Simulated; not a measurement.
**Es³⁶⁺ in [Kr] 4d10 4f14 5s2 5p1: an all-electron calculation**

Wanted: eigenvalues, radial structure and energy terms of the einsteinium ion Es36+.

Method: scalar-relativistic Kohn-Sham, OLYP, spin-polarised, spherical densities, point nucleus; open shells are filled with parallel spins first. Code: a radial shooting solver on a logarithmic mesh, Libxc functionals.

### Step 1. What is computed

| Quantity | Value |
| --- | --- |
| element | einsteinium (Z = 99) |
| charge | +36 |
| electrons | 63 |
| configuration | [Kr] 4d10 4f14 5s2 5p1 |

Outer shells as boxes (Hund's rule):

Es³⁶⁺
```
[Kr] core
4d [↑↓][↑↓][↑↓][↑↓][↑↓]
4f [↑↓][↑↓][↑↓][↑↓][↑↓][↑↓][↑↓]
5s [↑↓]
5p [↑ ][  ][  ]
```

In the logs a row gives level, spin channel, occupation and eigenvalue; Etot, Ekin, Encl (electron-nucleus), Eh (Hartree) and Exc are energies, all in hartree; err is the last residual, it the number of iterations.

### Step 2. The run

Input:

```text
Z 99
configuration [Kr] 4d10 4f14 5s2 5p1
relativity scalar-relativistic
functional optx,lyp
spin polarised
nucleus point
c 137.035999084
```

On the command line:

```console
$ python run_ks.py task.json out
```

The same process makes all the runs of this session.

The log of the run:

```text
1s      1   1.0000       -5165.48317323
2s      1   1.0000       -1029.47856240
2p      1   3.0000        -837.79311470
3s      1   1.0000        -297.21335252
3p      1   3.0000        -244.88840651
3d      1   5.0000        -205.18516492
4s      1   1.0000        -108.59005669
4p      1   3.0000         -91.34102043
4d      1   5.0000         -76.06132172
4f      1   7.0000         -60.69152121
5s      1   1.0000         -52.90141475
5p      1   1.0000         -46.41870112
1s      2   1.0000       -5165.46626750
2s      2   1.0000       -1029.46896221
2p      2   3.0000        -837.77862987
3s      2   1.0000        -297.20239039
3p      2   3.0000        -244.87641818
3d      2   5.0000        -205.17378138
4s      2   1.0000        -108.57487286
4p      2   3.0000         -91.32302582
4d      2   5.0000         -76.03870206
4f      2   7.0000         -60.66715380
5s      2   1.0000         -52.73638345
5p      2   0.0000         -46.24744336
Etot -33215.27495755783
Ekin 40705.63776557411
Encl -82733.86334248928
Eh 9315.944951162734
Exc -502.99433180539313
err 1.9113485183752435e-08
it 14
```

Wall time 0.35 s (1 thread of Arm Neoverse N1, shared host); peak memory 0.23 GiB.

Residual by iteration: 1.4e+02, 8.2e+01, 3.6e+00, 2.2e+00, 2.3e-01, 2.0e-02, 4.2e-03, 2.0e-05, 5.3e-05, 2.7e-05, 9.6e-06, 5.6e-08, 1.9e-08, 1.9e-08.

### Step 3. Radial structure

Sizes of the orbitals, from the radial functions (bohr):

```tsv
level	occupation	energy (eV)	<r>	outermost maximum (interpolated)	90 % within	nodes
1s up	1	-140560	0.01216	0.00703	0.0227	0
1s down	1	-140559	0.01216	0.00703	0.0227	0
2s up	1	-28014	0.05103	0.0429	0.0800	1
2s down	1	-28013	0.05103	0.0429	0.0800	1
2p up	3	-22798	0.04871	0.0376	0.0798	0
2p down	3	-22797	0.04871	0.0376	0.0798	0
3s up	1	-8087.6	0.1318	0.122	0.194	2
3s down	1	-8087.3	0.1318	0.122	0.194	2
3p up	3	-6663.8	0.1379	0.127	0.206	1
3p down	3	-6663.4	0.1379	0.127	0.206	1
3d up	5	-5583.4	0.1258	0.104	0.194	0
3d down	5	-5583.1	0.1258	0.104	0.194	0
4s up	1	-2954.9	0.2811	0.269	0.401	3
4s down	1	-2954.5	0.2811	0.269	0.401	3
4p up	3	-2485.5	0.3050	0.291	0.439	2
4p down	3	-2485.0	0.3049	0.291	0.438	2
4d up	5	-2069.7	0.3126	0.293	0.459	1
4d down	5	-2069.1	0.3124	0.293	0.459	1
4f up	7	-1651.5	0.2982	0.248	0.453	0
4f down	7	-1650.8	0.2979	0.248	0.453	0
5s up	1	-1439.5	0.5321	0.528	0.741	4
5s down	1	-1435.0	0.5318	0.527	0.741	4
5p up	1	-1263.1	0.5795	0.577	0.810	3
5p down	0	-1258.5	0.5802	0.577	0.812	3
```

The radial density on a logarithmic grid:

```tsv
r (bohr)	4πr²ρ (e/bohr)
0.000578	17.13
0.000856	27.80
0.00126	43.51
0.00186	66.05
0.00275	94.51
0.00404	123.5
0.00598	144.0
0.00885	144.1
0.0130	129.7
0.0192	134.2
0.0282	177.0
0.0418	195.7
0.0618	158.2
0.0908	180.0
0.134	169.7
0.197	121.1
0.292	131.7
0.432	52.75
0.634	10.32
0.939	0.5949
```

Electron localisation function: r (bohr), ELF and a bar.

```
 0.000509  1.00 ##############################
 0.000753  1.00 ##############################
  0.00111  1.00 ##############################
  0.00164  1.00 ##############################
  0.00240  1.00 ##############################
  0.00356  1.00 ##############################
  0.00526  0.98 ##############################
  0.00773  0.92 ############################
   0.0114  0.61 ##################
   0.0169  0.33 ##########
   0.0248  0.54 ################
   0.0368  0.75 #######################
   0.0540  0.50 ###############
   0.0799  0.43 #############
    0.118  0.70 #####################
    0.174  0.34 ##########
    0.257  0.65 ####################
    0.380  0.61 ##################
    0.558  0.30 #########
    0.826  0.26 ########
     1.21  0.01
```

Radial Coulomb (F) and exchange (G) integrals, eV:

```tsv
integral	shells	value
F0	5p, 5p	42.032
F2	5p, 5p	22.510
F0	5p, 5s	43.728
G1	5p, 5s	28.744
F0	5p, 4f	51.207
F2	5p, 4f	17.208
G2	5p, 4f	5.125
G4	5p, 4f	4.886
F0	5p, 4d	50.804
F2	5p, 4d	17.792
```

X-ray form factor f at sin θ/λ (1/Å): 0.05: 62.91, 0.15: 62.22, 0.25: 60.88, 0.4: 57.80, 0.6: 52.28, 1: 39.73, 1.5: 27.04.

### Step 4. Results

| quantity | value |
| --- | --- |
| total energy | -33215.2750 hartree |
| exchange-correlation share of it | 1.51 % |
| −T/E | 1.2255 |
| highest occupied level | 5p up, -1263.1 eV |
| most extended occupied level | 5p up, <r> = 0.579 bohr |
| radius at density 0.001 e/bohr³ | 1.23 bohr |
| maxima of the radial density | 4 |
| ionisation energy, NIST | 1360 (theory) eV |

**Reading.** The radial density shows 4 maxima for 5 occupied principal shells; where shells overlap, one shows as a shoulder or not at all. −T/E is 1.226: with relativity the kinetic term as defined here no longer equals −E. The top level binds by 1263.1 eV, 93 % of the NIST ionisation energy of 1360 eV. Open shells are spherical and high-spin; term and fine-structure splittings are not resolved. Spin-orbit splitting is averaged out at the scalar-relativistic level.
